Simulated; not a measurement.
# CdS: substituted relatives, part 4 of 4

What happens to the structure of CdS under Cd → Ag; Cd → Ag, S → Cl? Each swap replaces an element on all its sites; cell and atoms are relaxed again.

DFT PBE, scalar-relativistic, plane waves, PAW. Earlier steps stand in the parts before.

## 11. Changed: preconditioner resta

Contents of input.yaml:

```yaml
crystal:
  lattice:
    - [4.300987533, 0.0, 0.0]
    - [-2.1504937665, 3.7247644649, 0.0]
    - [0.0, 0.0, 6.9477507346]
  atoms:
    - { symbol: Ag, position: [0.6666666667, 0.3333333333, 0.4990771654] }
    - { symbol: Ag, position: [0.3333333333, 0.6666666667, -0.0009228346] }
    - { symbol: Cl, position: [0.6666666667, 0.3333333333, 0.8779228346] }
    - { symbol: Cl, position: [0.3333333333, 0.6666666667, 0.3779228346] }
basis:
  ecutwfc: 420
kpoints:
  mp_grid: { grid: [9, 9, 4] }
hamiltonian:
  xc: pbe
scf:
  occupations: { method: gaussian, width: 0.02 }
  mixing: { preconditioner: resta }
output:
  forces: true
  eigenvalues: true
  stress: true
```

Command:

```bash
> dft run input.yaml --threads 1 --pin off --max-ram 2560MiB --backend cpu --events-out ev --progress --plain --runs-dir out
```

Standard output:

```text
Warning: RAYON_NUM_THREADS=1 ignored (pool sized by the plan → 1); use --threads N
Engine: dft, x86_64-unknown-linux-gnu
Pseudopotentials: kind: paw
Pseudopotential: Ag, paw, valence charge 19, recommended cutoff 420 eV (normal), Ag.paw
Pseudopotential: Cl, paw, valence charge 7, recommended cutoff 420 eV (normal), Cl.paw
Functional definition: PBE
  parameter kappa = 0.804
  parameter beta = 0.06672455060314922
  exchange = pbe_x(kappa = kappa, mu = beta*pi^2/3)
  correlation = pbe_c(beta = beta)
Crystal: 4 atoms, lattice volume = 111.304 Å³
Basis set: ecut = 420 eV, 2177 PW (Γ), exchange–correlation on 60×60×96 points (8 copies of the dense FFT grid, shifted against one another)
Bands: 32, of which v1, the nominal top of the filled ones, is band 26 counted from 1 (25 counted from 0)
Symmetry: 12 space group operations
Space group: P63mc (ITA 186), of the structure as read, at distance tolerance 4.8e-5 Å
k-points: 36 of 324 (time reversal used)
Non-local potential: Ag, projectors of the file, l = 0: 3, l = 1: 2, l = 2: 2, l = 3: 1
Non-local potential: Cl, projectors of the file, l = 0: 2, l = 1: 2, l = 2: 2
PAW form: soft (Blöchl's): semilocal exchange-correlation on the pseudo side does not see the compensation charge
PAW one-centre angular grid: Ag, 590 points (default); XC on 64 Gauss nodes
PAW one-centre angular grid: Cl, 110 points (default); XC on 64 Gauss nodes
Initial density: superposition of atomic densities (neutral atoms: chi_scale 0, normalization atom), corrected by the library's trained network
Initial wavefunctions: pseudopotential atomic-orbital guess
Functional: x = pbe(κ = 0.804, μ = 0.2195149727645171), c = pbe(β = 0.06672455060314922)
SCF iter   1: F=—  HF=-17341.900251 eV  |F-HF|=—  |Δ(HF+E_count)|=         —  Δρ=5.63e-4  dr2=4.97e-4  ethr=1.77e-3  ⟨swp⟩=5.5  Hψ=4515  notcnv=0
preconditioner: resta → Resta (q_TF=auto, 2.403 Å⁻¹)  ε∞=5.7, the Penn estimate 5.655471961633981  [insulator: Δε(μ)=1.306 eV  Ē_g=9.787 eV  σ=0.020 eV  W_gap=1.00  ℏωp=21.1 eV]
SCF iter   2: F=—  HF=-17341.902704 eV  |F-HF|=—  |Δ(HF+E_count)|=   2.45e-3  Δρ=4.24e-4  dr2=1.94e-4  ethr=9.55e-7  ⟨swp⟩=3.2  Hψ=2994  notcnv=0  defer=55
SCF iter   3: F=—  HF=-17341.902843 eV  |F-HF|=—  |Δ(HF+E_count)|=   1.39e-4  Δρ=1.93e-4  dr2=3.54e-5  ethr=3.72e-7  ⟨swp⟩=2.4  Hψ=1973  notcnv=0  defer=24
automatic band count: iteration 3 solves 31 bands in place of 32: the levels show a gap, and the empty bands left out lie too high to hold charge; the band table lists the bands solved (type scf.n_extra_bands for more)
SCF iter   4: F=—  HF=-17341.902932 eV  |F-HF|=—  |Δ(HF+E_count)|=   8.93e-5  Δρ=6.79e-5  dr2=4.67e-6  ethr=6.80e-8  ⟨swp⟩=2.0  Hψ=1659  notcnv=0  defer=24
SCF iter   5: F=—  HF=-17341.902939 eV  |F-HF|=—  |Δ(HF+E_count)|=   7.57e-6  Δρ=1.66e-5  dr2=6.00e-7  ethr=8.97e-9  ⟨swp⟩=2.0  Hψ=1710  notcnv=0  defer=24
SCF iter   6: F=-17341.902941 eV  HF=-17341.902941 eV  |F-HF|=1.06e-7  |Δ(HF+E_count)|=   1.44e-6  Δρ=7.39e-6  dr2=7.84e-8  ethr=1.92e-10  ⟨swp⟩=6.6  Hψ=5218  notcnv=0
SCF 1 converged in 6 iterations: F = -17341.902941 eV  dr2 = 7.84e-8
SCF converged after 6 iterations
Free energy (F): -17341.902941 eV
Harris-Foulkes:  -17341.902941 eV  (|F-HF|=1.06e-7)
Internal energy: -17341.902941 eV  (E = F + TS)
E sigma→0 (E₀):  -17341.902941 eV
Fermi energy:    5.351783 eV
--- Per-component energies (eV) ---
  E_band       = -881.888946
  E_kinetic    = 1377.420168
  E_local      = -7585.628994  (includes V_loc(G=0)·N_el)
  E_nonlocal   = 224.345390
  E_hartree    = 3318.124060
  E_xc         = -579.391597
  E_vxc        = -707.456934  (∫ρ·V_xc dr)
  E_paw        = -9129.231933  (= ΣΔE_a)
  E_vpaw       = -826.821852  (= ΣTr[D̂ρ^β])
  E_aug_tail   = 0.000798  (compensation charges beyond the density's cutoff)
  E_ewald      = -4967.540831
  E_smearing   = -0.000000  (= −TS)
  E_closure    = 0.000000  (closes the sum)
  Σ components = -17341.902941   (vs F -17341.902941, Δ=0.00e0)
--- Forces (eV/Å), atoms counted from 1 ---
  atom   1  Ag    -0.00000000    -0.00000000    -0.00309716
  atom   2  Ag     0.00000000     0.00000000    -0.00309716
  atom   3  Cl     0.00000000     0.00000000     0.00309161
  atom   4  Cl     0.00000000    -0.00000000     0.00309161
  max |Σ_I F_I| component: 1.11e-5 eV/Å
--- Stress (GPa, compression-positive) ---
       -0.011509       0.000000       0.000000
       -0.000000      -0.011509      -0.000000
        0.000000       0.000000      -0.007487
  P = ⅓ Tr σ = -0.0102 GPa (-0.102 kbar)
--- Band table (eV; the first three rows and the last of 36) ---
  k-point 0: bands = ["-84.7945", "-84.7945", "-48.3291", "-48.3291", "-48.3291", "-48.3290", "-48.3290", "-48.3283", "-9.9877", "-9.8197", "0.7617", "0.8072", "0.8072", "0.8594", "0.9443", "0.9443", "2.6028", "2.6028", "2.7577", "2.7577", "2.8322", "4.1726", "4.1726", "4.5922", "4.6979", "4.6979", "6.0055", "8.2724", "11.4402", "12.6771", "12.6771"]
  k-point 1: bands = ["-84.7945", "-84.7945", "-48.3291", "-48.3291", "-48.3290", "-48.3290", "-48.3290", "-48.3284", "-9.9632", "-9.8444", "0.7207", "0.7997", "0.8229", "0.8229", "0.9193", "0.9193", "2.6304", "2.6304", "2.7413", "2.7413", "3.0945", "4.2469", "4.2469", "4.2579", "4.6191", "4.6191", "6.5168", "8.0869", "11.3291", "12.3613", "12.7070"]
  k-point 2: bands = ["-84.7945", "-84.7945", "-48.3290", "-48.3290", "-48.3290", "-48.3290", "-48.3287", "-48.3287", "-9.9038", "-9.9038", "0.7134", "0.7134", "0.8664", "0.8664", "0.8664", "0.8664", "2.6913", "2.6913", "2.6913", "2.6913", "3.6671", "3.6671", "4.4309", "4.4309", "4.4309", "4.4309", "7.4298", "7.4298", "11.5265", "11.5265", "12.8785"]
  k-point 35: bands = ["-84.7945", "-84.7945", "-48.3296", "-48.3296", "-48.3294", "-48.3294", "-48.3286", "-48.3286", "-9.7843", "-9.7843", "0.7363", "0.7363", "0.9464", "0.9464", "1.2221", "1.2221", "2.6068", "2.6068", "2.8362", "2.8362", "2.9809", "2.9809", "3.3932", "3.3932", "3.8512", "3.8512", "9.7589", "9.7589", "11.2166", "11.2166", "11.3350"]
```

Run time: 7.6 s. Hardware: 1 thread of Intel Xeon Platinum 8488C (Sapphire Rapids), shared host; peak memory 0.42 GiB.

```csv
run,ending,energy change,pressure (GPa),gap (eV),force (eV/Å),cycles,time
step 10,converged,0,0.0,1.31,0.00,-,45 s
variant,converged,0.0 meV/atom,0.0,1.31,0.00,6,7.6 s
```

With the changed mixing the energy agrees within 0.5 meV/atom.

## 12. Second relaxation (AgCl)

Contents of input.yaml:

```yaml
crystal:
  lattice:
    - [4.300987533, 0.0, 0.0]
    - [-2.1504937665, 3.7247644649, 0.0]
    - [0.0, 0.0, 6.9477507346]
  atoms:
    - { symbol: Ag, position: [0.6666666667, 0.3333333333, 0.4990771654] }
    - { symbol: Ag, position: [0.3333333333, 0.6666666667, -0.0009228346] }
    - { symbol: Cl, position: [0.6666666667, 0.3333333333, 0.8779228346] }
    - { symbol: Cl, position: [0.3333333333, 0.6666666667, 0.3779228346] }
basis:
  ecutwfc: 420
kpoints:
  mp_grid: { grid: [9, 9, 4] }
hamiltonian:
  xc: pbe
scf:
  occupations: { method: gaussian, width: 0.02 }
output:
  forces: true
  stress: true
  eigenvalues: true
relax:
  adjacent_minimum: "off"
  f_tol: 0.01
  max_steps: 60
  cell: { stress_tol: 0.1 }
```

Command:

```bash
> dft run input.yaml --threads 1 --pin off --max-ram 2560MiB --backend cpu --events-out ev --progress --plain --runs-dir out
```

Standard output, shortened:

```text
Warning: RAYON_NUM_THREADS=1 ignored (pool sized by the plan → 1); use --threads N
[...]
Pseudopotentials: kind: paw
Pseudopotential: Ag, paw, valence charge 19, recommended cutoff 420 eV (normal), Ag.paw
Pseudopotential: Cl, paw, valence charge 7, recommended cutoff 420 eV (normal), Cl.paw
Functional definition: PBE
[...]
Crystal: 4 atoms, lattice volume = 111.304 Å³
[...]
  cell:  # Å, volume = 111.3041 Å³
    - [4.300987532977967, 0.0, 0.0]
    - [-2.1504937664889834, 3.7247644649190805, 0.0]
    - [0.0, 0.0, 6.9477507346]
  atoms:
    - { symbol: Ag, position: [0.6666666666666666, 0.3333333333333333, 0.4990771654] }
    - { symbol: Ag, position: [0.3333333333333333, 0.6666666666666666, -0.0009228346] }
    - { symbol: Cl, position: [0.6666666666666666, 0.3333333333333333, 0.8779228346] }
    - { symbol: Cl, position: [0.3333333333333333, 0.6666666666666666, 0.3779228346] }
```

Run time: 18 s. Hardware: 1 thread of Intel Xeon Platinum 8488C (Sapphire Rapids), shared host; peak memory 0.45 GiB.

The steps of the relaxation:

```csv
step,energy from step 1 (eV/cell),largest force component (eV/Å),pressure (GPa),volume (Å³)
1,0.0000,0.0031,-0.01,111.30
2,0.0000,0.0031,-0.01,111.30
```

Step 1 is the start. Step 2 repeats the geometry before it on a plane-wave basis chosen anew for that cell, so its energy need not be comparable with the rows above.

|  | before | after | change |
| --- | --- | --- | --- |
| a (Å) | 4.301 | 4.301 | 0.0 % |
| b (Å) | 4.301 | 4.301 | 0.0 % |
| c (Å) | 6.948 | 6.948 | 0.0 % |
| volume (Å³/atom) | 27.83 | 27.83 | 0.0 % |
| shortest distance (Å) | 2.622 | 2.622 | 0.0 % |
| space group (0.01 Å) | P6_3mc | P6_3mc | same |

Forces and stress were held to the start's 12 operations: a distortion of lower symmetry was not tested.

## 13. Changing settings: ecutwfc 29.4 Ry, scf.algorithm direct_min

Edit input.yaml of step 12 so:

```diff
@@ -11,3 +11,3 @@
 basis:
-  ecutwfc: 420
+  ecutwfc: "29.4 Ry"
 kpoints:
@@ -18,10 +18,6 @@
   occupations: { method: gaussian, width: 0.02 }
+  algorithm: direct_min
 output:
   forces: true
+  eigenvalues: true
   stress: true
-  eigenvalues: true
-relax:
-  adjacent_minimum: "off"
-  f_tol: 0.01
-  max_steps: 60
-  cell: { stress_tol: 0.1 }
```

Command:

```bash
> dft run input.yaml --threads 1 --pin off --max-ram 2560MiB --backend cpu --events-out ev --progress --plain --runs-dir out
```

Standard output:

```text
Warning: basis.ecutwfc = 400.00737781602356 eV is below the records' recommended 420 eV, and the density's cutoff is lower with it unless basis.ecutrho_ratio is high enough to keep the records' density cutoff: compare with a run at a higher cutoff
Warning: RAYON_NUM_THREADS=1 ignored (pool sized by the plan → 1); use --threads N
Engine: dft, x86_64-unknown-linux-gnu
Pseudopotentials: kind: paw
Pseudopotential: Ag, paw, valence charge 19, recommended cutoff 420 eV (normal), Ag.paw
Pseudopotential: Cl, paw, valence charge 7, recommended cutoff 420 eV (normal), Cl.paw
Functional definition: PBE
  parameter kappa = 0.804
  parameter beta = 0.06672455060314922
  exchange = pbe_x(kappa = kappa, mu = beta*pi^2/3)
  correlation = pbe_c(beta = beta)
Crystal: 4 atoms, lattice volume = 111.304 Å³
Basis set: ecut = 400.00737781602356 eV, 1985 PW (Γ), exchange–correlation on 60×60×96 points (8 copies of the dense FFT grid, shifted against one another)
Bands: 32, of which v1, the nominal top of the filled ones, is band 26 counted from 1 (25 counted from 0)
Symmetry: 12 space group operations
Space group: P63mc (ITA 186), of the structure as read, at distance tolerance 4.8e-5 Å
k-points: 36 of 324 (time reversal used)
Non-local potential: Ag, projectors of the file, l = 0: 3, l = 1: 2, l = 2: 2, l = 3: 1
Non-local potential: Cl, projectors of the file, l = 0: 2, l = 1: 2, l = 2: 2
PAW form: soft (Blöchl's): semilocal exchange-correlation on the pseudo side does not see the compensation charge
PAW one-centre angular grid: Ag, 590 points (default); XC on 64 Gauss nodes
PAW one-centre angular grid: Cl, 110 points (default); XC on 64 Gauss nodes
Initial density: superposition of atomic densities (neutral atoms: chi_scale 0, normalization atom), corrected by the library's trained network
Initial wavefunctions: pseudopotential atomic-orbital guess
Functional: x = pbe(κ = 0.804, μ = 0.2195149727645171), c = pbe(β = 0.06672455060314922)
SCF iter   1: F=—  HF=-17341.900810 eV  |F-HF|=—  |Δ(HF+E_count)|=         —  Δρ=6.47e-4  dr2=5.87e-4  ethr=1.77e-3  ⟨swp⟩=9.5  Hψ=4945  notcnv=0
preconditioner: auto → Resta (q_TF=auto, 2.403 Å⁻¹)  ε∞=5.7  [insulator: Δε(μ)=1.306 eV  Ē_g=9.789 eV  σ=0.020 eV  W_gap=1.00  n_scr=22 (ndim 8)  ℏωp=21.1 eV  f_vac=0.221  D(μ)=0.00/eV (n_scr^D=0)  ε∞_Penn≈5.7]
SCF iter   2: F=—  HF=-17341.901693 eV  |F-HF|=—  |Δ(HF+E_count)|=   8.83e-4  Δρ=2.54e-4  dr2=9.59e-5  ethr=1.13e-6  ⟨swp⟩=5.3  Hψ=3635  notcnv=0  defer=35
iter 3 solved again at ethr=1.07e-8 eV; its pass at ethr=1.85e-7 eV (dr2=5.57e-6 eV) is discarded
SCF iter   3: F=—  HF=-17341.901669 eV  |F-HF|=—  |Δ(HF+E_count)|=   2.44e-5  Δρ=6.98e-5  dr2=5.67e-6  ethr=1.07e-8  ⟨swp⟩=2.1  Hψ=4845  notcnv=0  defer=3
SCF iter   4: F=—  HF=-17341.901667 eV  |F-HF|=—  |Δ(HF+E_count)|=   1.79e-6  Δρ=9.25e-6  dr2=1.12e-7  ethr=1.07e-8  ⟨swp⟩=2.1  Hψ=2096  notcnv=0  defer=3
SCF iter   5: F=-17341.901667 eV  HF=-17341.901667 eV  |F-HF|=1.27e-9  |Δ(HF+E_count)|=   4.09e-8  Δρ=1.28e-6  dr2=1.44e-9  ethr=2.16e-10  ⟨swp⟩=3.1  Hψ=2390  notcnv=0  defer=3
SCF 1 converged in 5 iterations: F = -17341.901667 eV  dr2 = 1.44e-9
  Residual-converged pass: ⟨swp⟩=3.0  Hψ=2560  notcnv=0  max |occ|·‖R‖ = 6.2e-6 eV (tolerance 6.7e-6 eV)  dr2=1.56e-9  dr2_onsite=1.31e-10  max |Δocc| = 0.0e0
SCF converged after 5 iterations
Stability not checked: this state was not tested for a lower state beside it, because a direct minimisation reached the state, and no test of it is asked (direct_minimisation; see scf.lower_state_search)
Free energy (F): -17341.901667 eV
Harris-Foulkes:  -17341.901667 eV  (|F-HF|=1.27e-9)
Internal energy: -17341.901667 eV  (E = F + TS)
E sigma→0 (E₀):  -17341.901667 eV
Fermi energy:    5.351736 eV
--- Per-component energies (eV) ---
  E_band       = -881.873448
  E_kinetic    = 1377.338327
  E_local      = -7585.614180  (includes V_loc(G=0)·N_el)
  E_nonlocal   = 224.408732
  E_hartree    = 3318.117131
  E_xc         = -579.374822
  E_vxc        = -707.435612  (∫ρ·V_xc dr)
  E_paw        = -9129.236803  (= ΣΔE_a)
  E_vpaw       = -826.808048  (= ΣTr[D̂ρ^β])
  E_aug_tail   = 0.000779  (compensation charges beyond the density's cutoff)
  E_ewald      = -4967.540831
  E_smearing   = -0.000000  (= −TS)
  E_closure    = 0.000000  (closes the sum)
  Σ components = -17341.901667   (vs F -17341.901667, Δ=0.00e0)
--- Forces (eV/Å), atoms counted from 1 ---
  atom   1  Ag    -0.00000000    -0.00000000    -0.00310908
  atom   2  Ag     0.00000000    -0.00000000    -0.00310908
  atom   3  Cl    -0.00000000     0.00000000     0.00309099
  atom   4  Cl    -0.00000000    -0.00000000     0.00309099
  max |Σ_I F_I| component: 3.62e-5 eV/Å
--- Stress (GPa, compression-positive) ---
       -0.010505       0.000000      -0.000000
        0.000000      -0.010505      -0.000000
        0.000000      -0.000000      -0.006637
  P = ⅓ Tr σ = -0.0092 GPa (-0.092 kbar)
--- Band table (eV; the first three rows and the last of 36) ---
  k-point 0: bands = ["-84.7932", "-84.7932", "-48.3284", "-48.3284", "-48.3284", "-48.3282", "-48.3282", "-48.3275", "-9.9876", "-9.8196", "0.7617", "0.8073", "0.8073", "0.8594", "0.9443", "0.9443", "2.6029", "2.6029", "2.7577", "2.7577", "2.8322", "4.1727", "4.1727", "4.5922", "4.6980", "4.6980", "6.0053", "8.2723", "11.4399", "12.6771", "12.6771", "13.0033"]
  k-point 1: bands = ["-84.7932", "-84.7932", "-48.3284", "-48.3284", "-48.3282", "-48.3282", "-48.3282", "-48.3276", "-9.9631", "-9.8443", "0.7207", "0.7997", "0.8229", "0.8229", "0.9193", "0.9193", "2.6305", "2.6305", "2.7413", "2.7413", "3.0946", "4.2470", "4.2470", "4.2580", "4.6192", "4.6192", "6.5166", "8.0868", "11.3289", "12.3613", "12.7070", "12.7070"]
  k-point 2: bands = ["-84.7932", "-84.7932", "-48.3283", "-48.3283", "-48.3283", "-48.3283", "-48.3279", "-48.3279", "-9.9037", "-9.9037", "0.7134", "0.7134", "0.8664", "0.8664", "0.8664", "0.8664", "2.6913", "2.6913", "2.6913", "2.6913", "3.6672", "3.6672", "4.4310", "4.4310", "4.4310", "4.4310", "7.4296", "7.4296", "11.5264", "11.5264", "12.8784", "12.8784"]
  k-point 35: bands = ["-84.7932", "-84.7932", "-48.3288", "-48.3288", "-48.3287", "-48.3287", "-48.3278", "-48.3278", "-9.7842", "-9.7842", "0.7363", "0.7363", "0.9464", "0.9464", "1.2222", "1.2222", "2.6068", "2.6068", "2.8363", "2.8363", "2.9809", "2.9809", "3.3932", "3.3932", "3.8513", "3.8513", "9.7588", "9.7588", "11.2165", "11.2165", "11.3348", "11.3348"]
```

Wall time 22 s (1 thread of Intel Xeon Platinum 8488C (Sapphire Rapids), shared host); peak memory 0.53 GiB.

```csv
run,ending,energy change,pressure (GPa),gap (eV),force (eV/Å),cycles,time
step 12,converged,0,0.0,1.31,0.00,-,18 s
variant,converged,+0.3 meV/atom,0.0,1.31,0.00,5,22 s
```

Changing the cutoff and solver hardly moves the energy: +0.3 meV/atom.

## 14. Seeking the band edges (AgCl)

Edit input.yaml of step 12 so:

```diff
@@ -14,2 +14,3 @@
   mp_grid: { grid: [9, 9, 4] }
+  band_path: { path: [VBM, CBM], npoints: 2 }
 hamiltonian:
@@ -22,6 +23,7 @@
   eigenvalues: true
-relax:
-  adjacent_minimum: "off"
-  f_tol: 0.01
-  max_steps: 60
-  cell: { stress_tol: 0.1 }
+checkpoint:
+  read: start.run
+  write: ck
+  compress: false
+  write_wavefunctions: false
+  write_every: 100000
```

Command:

```bash
> dft run input.yaml --threads 1 --pin off --max-ram 2560MiB --backend cpu --events-out ev --progress --plain --runs-dir out
```

Standard output, shortened:

```text
[...]
SCF converged after 2 iterations
Free energy (F): -17341.902941 eV
[...]
E sigma→0 (E₀):  -17341.902941 eV
Fermi energy:    5.351662 eV
[...]
--- Forces (eV/Å), atoms counted from 1 ---
  atom   1  Ag    -0.00000000    -0.00000000    -0.00307769
  atom   2  Ag     0.00000000     0.00000000    -0.00307769
  atom   3  Cl     0.00000000     0.00000000     0.00307809
  atom   4  Cl     0.00000000    -0.00000000     0.00307809
[...]
--- Stress (GPa, compression-positive) ---
       -0.011464       0.000000       0.000000
        0.000000      -0.011464      -0.000000
        0.000000       0.000000      -0.007369
  P = ⅓ Tr σ = -0.0101 GPa (-0.101 kbar)
--- Band table (eV; the first three rows and the last of 36) ---
[...]
```

Run time: 16 s. Hardware: 1 thread of Intel Xeon Platinum 8488C (Sapphire Rapids), shared host; peak memory 0.41 GiB.

bands.tsv puts the valence top at k = (0.000, 0.000, 0.000) and the conduction bottom at (0.000, 0.000, 0.000) (fractions of the reciprocal vectors), 1.307 eV apart.

## 15. Side by side

```csv
swap,formula,volume (Å³/atom),a (Å),b (Å),c (Å),gap (eV),space group,ΔH_f (eV/atom)
none,CdS,26.05,4.197,4.197,6.831,1.11 d,P6_3mc (186),-0.660
Cd → Ag,AgS,23.00,3.931,3.931,6.872,metal,P6_3mc (186),0.151
"Cd → Ag, S → Cl",AgCl,27.83,4.301,4.301,6.948,1.31 d,P6_3mc (186),-0.478
```

Lengths are those of the computed cell. Gaps are Kohn-Sham gaps over the whole zone (d direct, i indirect). ΔH_f is taken against the elements in their standard states, computed with the same functional; temperature and zero-point motion are left out.

## 16. Outcome

What follows sums up all 4 parts.

| quantity | value |
| --- | --- |
| Cd → Ag (AgS) | 23.00 Å³/atom, gap none (metal), ΔH_f +0.15 eV/atom |
| Cd → Ag, S → Cl (AgCl) | 27.83 Å³/atom, gap 1.31 eV, ΔH_f -0.48 eV/atom |
| step 6, run with xc_grid 1 (against step 5) | 0.0 meV/atom |
| step 11, run with preconditioner resta (against step 10) | 0.0 meV/atom |
| step 13, run with ecutwfc 29.4 Ry, scf.algorithm direct_min (against step 12) | +0.3 meV/atom |

What this shows: Per atom and against the relaxed parent, AgCl is the largest of the new crystals (+6.8 %) and AgS the smallest (-11.7 %). The start has a gap, but AgS comes out metallic. CdS has the lowest formation energy in this structure (-0.66 eV/atom). AgS lies above the elements, so it would not form from them in this structure. A negative value alone does not show stability: other structures and competing compounds were not computed.
